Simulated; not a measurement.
# Zr2Ga: single points about a listed cell, part 2 of 2

How do energy, forces, pressure and gap of Zr2Ga change under random distortions, distortions that keep the symmetry, other functionals? Each case is one self-consistent run.

DFT PBE, scalar-relativistic, plane waves, PAW. The steps go on from the part before.

## Step 4: A distortion that keeps the symmetry

The change: strain xx, yy, zz, yz, xz, xy = -1.5, -1.5, +7.5, +0.0, +0.0, +0.0 %; atoms moved by 0.10 Å root mean square, at most 0.12 Å.

Contents of input.yaml:

```yaml
crystal:
  lattice:
    - [-3.30261672, 3.30261672, 2.92151758]
    - [3.30261672, -3.30261672, 2.92151758]
    - [3.30261672, 3.30261672, -2.92151758]
  atoms:
    - { symbol: Zr, position: [0.141389663, 0.641389663, 0.7827793261] }
    - { symbol: Zr, position: [0.641389663, 0.858610337, 0.5] }
    - { symbol: Zr, position: [0.858610337, 0.358610337, 0.2172206739] }
    - { symbol: Zr, position: [0.358610337, 0.141389663, 0.5] }
    - { symbol: Ga, position: [0.75, 0.75, 0.0] }
    - { symbol: Ga, position: [0.25, 0.25, 0.0] }
basis:
  ecutwfc: 420
kpoints:
  mp_grid: { grid: [8, 8, 8] }
hamiltonian:
  xc: pbe
scf:
  occupations: { method: gaussian, width: 0.1 }
output:
  forces: true
  stress: true
  eigenvalues: true
```

Command:

```sh
dft run input.yaml --threads 1 --pin off --max-ram 1331MiB --backend cpu --events-out ev --progress --plain --runs-dir out
```

Standard output, shortened:

```text
Warning: RAYON_NUM_THREADS=1 ignored (pool sized by the plan → 1); use --threads N
[...]
Pseudopotentials: kind: paw
Pseudopotential: Zr, paw, valence charge 12, recommended cutoff 420 eV (normal), Zr.paw
Pseudopotential: Ga, paw, valence charge 13, recommended cutoff 420 eV (normal), Ga.paw
Functional definition: PBE
[...]
Crystal: 6 atoms, lattice volume = 127.463 Å³
Basis set: ecut = 420 eV, 2513 PW (Γ), exchange–correlation on 80×80×80 points (8 copies of the dense FFT grid, shifted against one another)
Bands: 45, of which v1, the nominal top of the filled ones, is band 37 counted from 1 (36 counted from 0)
Symmetry: 16 space group operations
Space group: I4/mcm (ITA 140), of the structure as read, at distance tolerance 5.0e-5 Å
k-points: 59 of 512
[...]
SCF iter   1: F=—  HF=-24303.618085 eV  |F-HF|=—  |Δ(HF+E_count)|=         —  Δρ=3.17e-3  dr2=8.88e-3  ethr=1.77e-3  ⟨swp⟩=5.6  Hψ=10458  notcnv=0
[...]
SCF iter   7: F=-24303.618414 eV  HF=-24303.618414 eV  |F-HF|=4.77e-10  |Δ(HF+E_count)|=   2.07e-8  Δρ=2.05e-6  dr2=3.02e-9  ethr=1.35e-10  ⟨swp⟩=7.7  Hψ=8421  notcnv=0
[...]
SCF converged after 7 iterations
Free energy (F): -24303.618414 eV
[...]
E sigma→0 (E₀):  -24303.606186 eV
Entropy (-TS):   -0.024456 eV (-4.076 meV/atom)
Fermi energy:    12.543633 eV
[...]
--- Forces (eV/Å), atoms counted from 1 ---
  atom   1  Zr     1.05865790     1.05865790    -0.00000000
  atom   2  Zr    -1.05865790     1.05865790     0.00000000
  atom   3  Zr    -1.05865790    -1.05865790     0.00000000
  atom   4  Zr     1.05865790    -1.05865790    -0.00000000
  atom   5  Ga     0.00000000    -0.00000000     0.00000000
  atom   6  Ga    -0.00000000    -0.00000000    -0.00000000
[...]
--- Stress (GPa, compression-positive) ---
       -1.431062      -0.000000      -0.000000
       -0.000000      -1.431062       0.000000
       -0.000000       0.000000      -9.763402
  P = ⅓ Tr σ = -4.2085 GPa (-42.085 kbar)
--- Band table (eV; the first three rows and the last of 59) ---
[...]
```

It took 13 s on 1 thread of an x86-64 CPU, shared host; peak memory 0.59 GiB.

## Step 5: A further run, with the input changed

input.yaml, as its differences from that of step 4:

```diff
@@ -20,5 +20,7 @@
   occupations: { method: gaussian, width: 0.1 }
+  mixing: { algorithm: broyden, beta: 1.5, ndim: 1, preconditioner: none }
+  max_iter: 50
 output:
   forces: true
+  eigenvalues: true
   stress: true
-  eigenvalues: true
```

Command:

```sh
dft run input.yaml --threads 1 --pin off --max-ram 1331MiB --backend cpu --events-out ev --progress --plain --runs-dir out
```

Standard output:

```text
Error: invalid value for `scf.mixing.beta`: must be finite and in (0, 1]; got 1.5
```

It took 0.02 s on 1 thread, shared host; peak memory 0.05 GiB.

## Step 6: Why it ended so

The program refused the input before any cycle. It says: «invalid value for `scf.mixing.beta`: must be finite and in (0, 1]; got 1.5»

Look at the input: scf.mixing.beta is 1.5. A value lies outside the range that the key allows.

Fix: delete scf.mixing.beta (the default then holds).

## Step 7: Another functional, on a distorted cell: PBEsol

Against the listed cell: strain xx, yy, zz, yz, xz, xy = -2.1, -2.1, -5.1, +0.0, +0.0, +0.0 %; atoms moved by 0.10 Å root mean square, at most 0.12 Å.

input.yaml, as its differences from that of step 4:

```diff
@@ -2,5 +2,5 @@
   lattice:
-    - [-3.30261672, 3.30261672, 2.92151758]
-    - [3.30261672, -3.30261672, 2.92151758]
-    - [3.30261672, 3.30261672, -2.92151758]
+    - [-3.28235856, 3.28235856, 2.57887784]
+    - [3.28235856, -3.28235856, 2.57887784]
+    - [3.28235856, 3.28235856, -2.57887784]
   atoms:
@@ -17,3 +17,3 @@
 hamiltonian:
-  xc: pbe
+  xc: pbesol
 scf:
```

Command:

```sh
dft run input.yaml --threads 1 --pin off --max-ram 1331MiB --backend cpu --events-out ev --progress --plain --runs-dir out
```

Standard output, shortened:

```text
Warning: RAYON_NUM_THREADS=1 ignored (pool sized by the plan → 1); use --threads N
[...]
[... 3 set-up lines as earlier in the session ...]
Functional definition: PBEsol
[...]
Crystal: 6 atoms, lattice volume = 111.138 Å³
Basis set: ecut = 420 eV, 2137 PW (Γ), exchange–correlation on 72×72×72 points (8 copies of the dense FFT grid, shifted against one another)
Bands: 45, of which v1, the nominal top of the filled ones, is band 37 counted from 1 (36 counted from 0)
[... 1 set-up line as earlier in the session ...]
Space group: I4/mcm (ITA 140), of the structure as read, at distance tolerance 4.8e-5 Å
k-points: 59 of 512
[...]
SCF iter   1: F=—  HF=-24003.510316 eV  |F-HF|=—  |Δ(HF+E_count)|=         —  Δρ=4.91e-3  dr2=1.54e-2  ethr=1.77e-3  ⟨swp⟩=5.5  Hψ=10430  notcnv=0
[...]
SCF iter   7: F=-24003.507113 eV  HF=-24003.507113 eV  |F-HF|=1.17e-9  |Δ(HF+E_count)|=   2.14e-8  Δρ=2.60e-6  dr2=5.89e-9  ethr=1.35e-10  ⟨swp⟩=7.9  Hψ=8969  notcnv=0
[...]
SCF converged after 7 iterations
Free energy (F): -24003.507113 eV
[...]
E sigma→0 (E₀):  -24003.496324 eV
Entropy (-TS):   -0.021577 eV (-3.596 meV/atom)
Fermi energy:    14.639358 eV
[...]
--- Forces (eV/Å), atoms counted from 1 ---
  atom   1  Zr     1.09468087     1.09468087     0.00000000
  atom   2  Zr    -1.09468087     1.09468087     0.00000000
  atom   3  Zr    -1.09468087    -1.09468087     0.00000000
  atom   4  Zr     1.09468087    -1.09468087     0.00000000
  atom   5  Ga    -0.00000000     0.00000000     0.00000000
  atom   6  Ga    -0.00000000     0.00000000     0.00000000
[...]
--- Stress (GPa, compression-positive) ---
        6.054422       0.000000       0.000000
        0.000000       6.054422       0.000000
       -0.000000       0.000000      10.267322
  P = ⅓ Tr σ = 7.4587 GPa (74.587 kbar)
--- Band table (eV; the first three rows and the last of 59) ---
[...]
```

Wall time 9.7 s (1 thread of an x86-64 CPU, shared host); peak memory 0.57 GiB.

## Step 8: A run with other settings

input.yaml, as its differences from that of step 7:

```diff
@@ -20,5 +20,7 @@
   occupations: { method: gaussian, width: 0.1 }
+  convergence: { dr2_threshold: -1.0e-06 }
+  max_iter: 50
 output:
   forces: true
+  eigenvalues: true
   stress: true
-  eigenvalues: true
```

Command:

```sh
dft run input.yaml --threads 1 --pin off --max-ram 1331MiB --backend cpu --events-out ev --progress --plain --runs-dir out
```

Standard output:

```text
Error: invalid value for `scf.convergence.dr2_threshold`: must be finite and > 0; got -0.000001 eV
```

It took 0.02 s on 1 thread, shared host; peak memory 0.05 GiB.

## Step 9: What went wrong

The run ended at the input check. The line that matters: «invalid value for `scf.convergence.dr2_threshold`: must be finite and > 0; got -0.000001 eV»

The suspect setting: scf.convergence.dr2_threshold is -1.0e-06. A value lies outside the range that the key allows.

What to do: delete scf.convergence.dr2_threshold (the default then holds).

## Step 10: A change within the space group

What differs from the listed cell: strain xx, yy, zz, yz, xz, xy = +1.0, +1.0, -0.5, +0.0, +0.0, +0.0 %; atoms moved by 0.06 Å root mean square, at most 0.07 Å.

Contents of input.yaml:

```yaml
crystal:
  lattice:
    - [-3.38700336, 3.38700336, 2.70447254]
    - [3.38700336, -3.38700336, 2.70447254]
    - [3.38700336, 3.38700336, -2.70447254]
  atoms:
    - { symbol: Zr, position: [0.1620462022, 0.6620462022, 0.8240924044] }
    - { symbol: Zr, position: [0.6620462022, 0.8379537978, 0.5] }
    - { symbol: Zr, position: [0.8379537978, 0.3379537978, 0.1759075956] }
    - { symbol: Zr, position: [0.3379537978, 0.1620462022, 0.5] }
    - { symbol: Ga, position: [0.75, 0.75, 0.0] }
    - { symbol: Ga, position: [0.25, 0.25, 0.0] }
basis:
  ecutwfc: 420
kpoints:
  mp_grid: { grid: [8, 8, 8] }
hamiltonian:
  xc: pbe
scf:
  occupations: { method: gaussian, width: 0.1 }
output:
  forces: true
  stress: true
  eigenvalues: true
```

Command:

```sh
dft run input.yaml --threads 1 --pin off --max-ram 1331MiB --backend cpu --events-out ev --progress --plain --runs-dir out
```

Standard output, shortened:

```text
Warning: RAYON_NUM_THREADS=1 ignored (pool sized by the plan → 1); use --threads N
[...]
[... 4 set-up lines as earlier in the session ...]
[...]
Crystal: 6 atoms, lattice volume = 124.101 Å³
Basis set: ecut = 420 eV, 2421 PW (Γ), exchange–correlation on 80×80×80 points (8 copies of the dense FFT grid, shifted against one another)
Bands: 45, of which v1, the nominal top of the filled ones, is band 37 counted from 1 (36 counted from 0)
[... 2 set-up lines as earlier in the session ...]
k-points: 59 of 512
[...]
SCF iter   1: F=—  HF=-24304.100262 eV  |F-HF|=—  |Δ(HF+E_count)|=         —  Δρ=3.45e-3  dr2=1.64e-2  ethr=1.77e-3  ⟨swp⟩=5.3  Hψ=10335  notcnv=0
[...]
SCF iter   6: F=-24304.096969 eV  HF=-24304.096969 eV  |F-HF|=4.72e-8  |Δ(HF+E_count)|=   3.37e-6  Δρ=9.06e-6  dr2=9.30e-8  ethr=1.35e-10  ⟨swp⟩=7.3  Hψ=12225  notcnv=0
[...]
SCF converged after 6 iterations
Free energy (F): -24304.096969 eV
[...]
E sigma→0 (E₀):  -24304.080718 eV
Entropy (-TS):   -0.032500 eV (-5.417 meV/atom)
Fermi energy:    12.944917 eV
[...]
--- Forces (eV/Å), atoms counted from 1 ---
  atom   1  Zr    -0.49109394    -0.49109394     0.00000000
  atom   2  Zr     0.49109394    -0.49109394     0.00000000
  atom   3  Zr     0.49109394     0.49109394     0.00000000
  atom   4  Zr    -0.49109394     0.49109394    -0.00000000
  atom   5  Ga     0.00000000     0.00000000     0.00000000
  atom   6  Ga    -0.00000000    -0.00000000     0.00000000
[...]
--- Stress (GPa, compression-positive) ---
       -1.072525       0.000000       0.000000
        0.000000      -1.072525      -0.000000
        0.000000       0.000000       1.557255
  P = ⅓ Tr σ = -0.1959 GPa (-1.959 kbar)
--- Band table (eV; the first three rows and the last of 59) ---
[...]
```

It took 12 s on 1 thread of an x86-64 CPU, shared host; peak memory 0.59 GiB.

## Step 11: Changed: mp_grid.grid [12, 12, 12], n_extra_bands 8

input.yaml, as its differences from that of step 10:

```diff
@@ -15,3 +15,3 @@
 kpoints:
-  mp_grid: { grid: [8, 8, 8] }
+  mp_grid: { grid: [12, 12, 12] }
 hamiltonian:
@@ -20,5 +20,6 @@
   occupations: { method: gaussian, width: 0.1 }
+  n_extra_bands: 8
 output:
   forces: true
+  eigenvalues: true
   stress: true
-  eigenvalues: true
```

Command:

```sh
dft run input.yaml --threads 1 --pin off --max-ram 1331MiB --backend cpu --events-out ev --progress --plain --runs-dir out
```

Standard output, shortened:

```text
Warning: RAYON_NUM_THREADS=1 ignored (pool sized by the plan → 1); use --threads N
scf.n_extra_bands = 8 over 37 filled bands (N_el = 74.0): the run solves 45 bands
[...]
[... 4 set-up lines as earlier in the session ...]
[...]
Crystal: 6 atoms, lattice volume = 124.101 Å³
Basis set: ecut = 420 eV, 2421 PW (Γ), exchange–correlation on 80×80×80 points (8 copies of the dense FFT grid, shifted against one another)
Bands: 45, of which v1, the nominal top of the filled ones, is band 37 counted from 1 (36 counted from 0)
[... 2 set-up lines as earlier in the session ...]
k-points: 163 of 1728
[...]
SCF iter   7: F=-24304.099105 eV  HF=-24304.099105 eV  |F-HF|=3.27e-8  |Δ(HF+E_count)|=   2.98e-7  Δρ=3.98e-6  dr2=1.92e-8  ethr=1.35e-10  ⟨swp⟩=8.3  Hψ=26878  notcnv=0
[...]
SCF converged after 7 iterations
Free energy (F): -24304.099105 eV
[...]
E sigma→0 (E₀):  -24304.083248 eV
Entropy (-TS):   -0.031714 eV (-5.286 meV/atom)
Fermi energy:    12.940064 eV
[...]
--- Forces (eV/Å), atoms counted from 1 ---
  atom   1  Zr    -0.48301322    -0.48301322     0.00000000
  atom   2  Zr     0.48301322    -0.48301322     0.00000000
  atom   3  Zr     0.48301322     0.48301322     0.00000000
  atom   4  Zr    -0.48301322     0.48301322     0.00000000
  atom   5  Ga     0.00000000    -0.00000000     0.00000000
  atom   6  Ga     0.00000000    -0.00000000     0.00000000
[...]
--- Stress (GPa, compression-positive) ---
       -1.104036       0.000000       0.000000
        0.000000      -1.104036       0.000000
       -0.000000      -0.000000       1.610722
  P = ⅓ Tr σ = -0.1991 GPa (-1.991 kbar)
--- Band table (eV; the first three rows and the last of 163) ---
[...]
```

Wall time 31 s (1 thread of an x86-64 CPU, shared host); peak memory 0.89 GiB.

```csv
run,ending,energy change,pressure (GPa),gap (eV),force (eV/Å),cycles,time
step 10,converged,0,-0.2,0.00,0.69,6,12 s
variant,converged,-0.4 meV/atom,-0.2,0.00,0.68,7,31 s
```

Changing the k-point mesh hardly moves the energy: -0.4 meV/atom. Cost: 7 SCF cycles against 6, 31 s against 12 s.

## Step 12: Summary of results

What follows sums up all 2 parts.

```
step                                             case  energy (meV/atom)  pressure (GPa)  largest force (eV/Å)  gap on the mesh (eV)
   2               a random distortion, cell strained               +0.0            -6.3                  0.28                  0.00
   4             a distortion that keeps the symmetry             +67.7*            -4.2                  1.50                  0.00
   7  another functional, on a distorted cell: PBEsol                n/a             7.5                  1.55                  0.00
  10                  a change within the space group             -11.4*            -0.2                  0.69                  0.00
```

Energies are counted from step 2, with the smearing taken to zero; a star marks another k mesh, which can shift energies by itself, so starred rows don't rank against the others. Other atoms or functionals have another zero of energy (n/a). A gap of 0.00 means none on the mesh at this level.

**Reading.** Among the distorted cells of the listed formula and level the largest force, 1.50 eV/Å, comes in step 4, shared by 4 atoms. The distorted cells of the listed formula and level show no gap on the mesh.
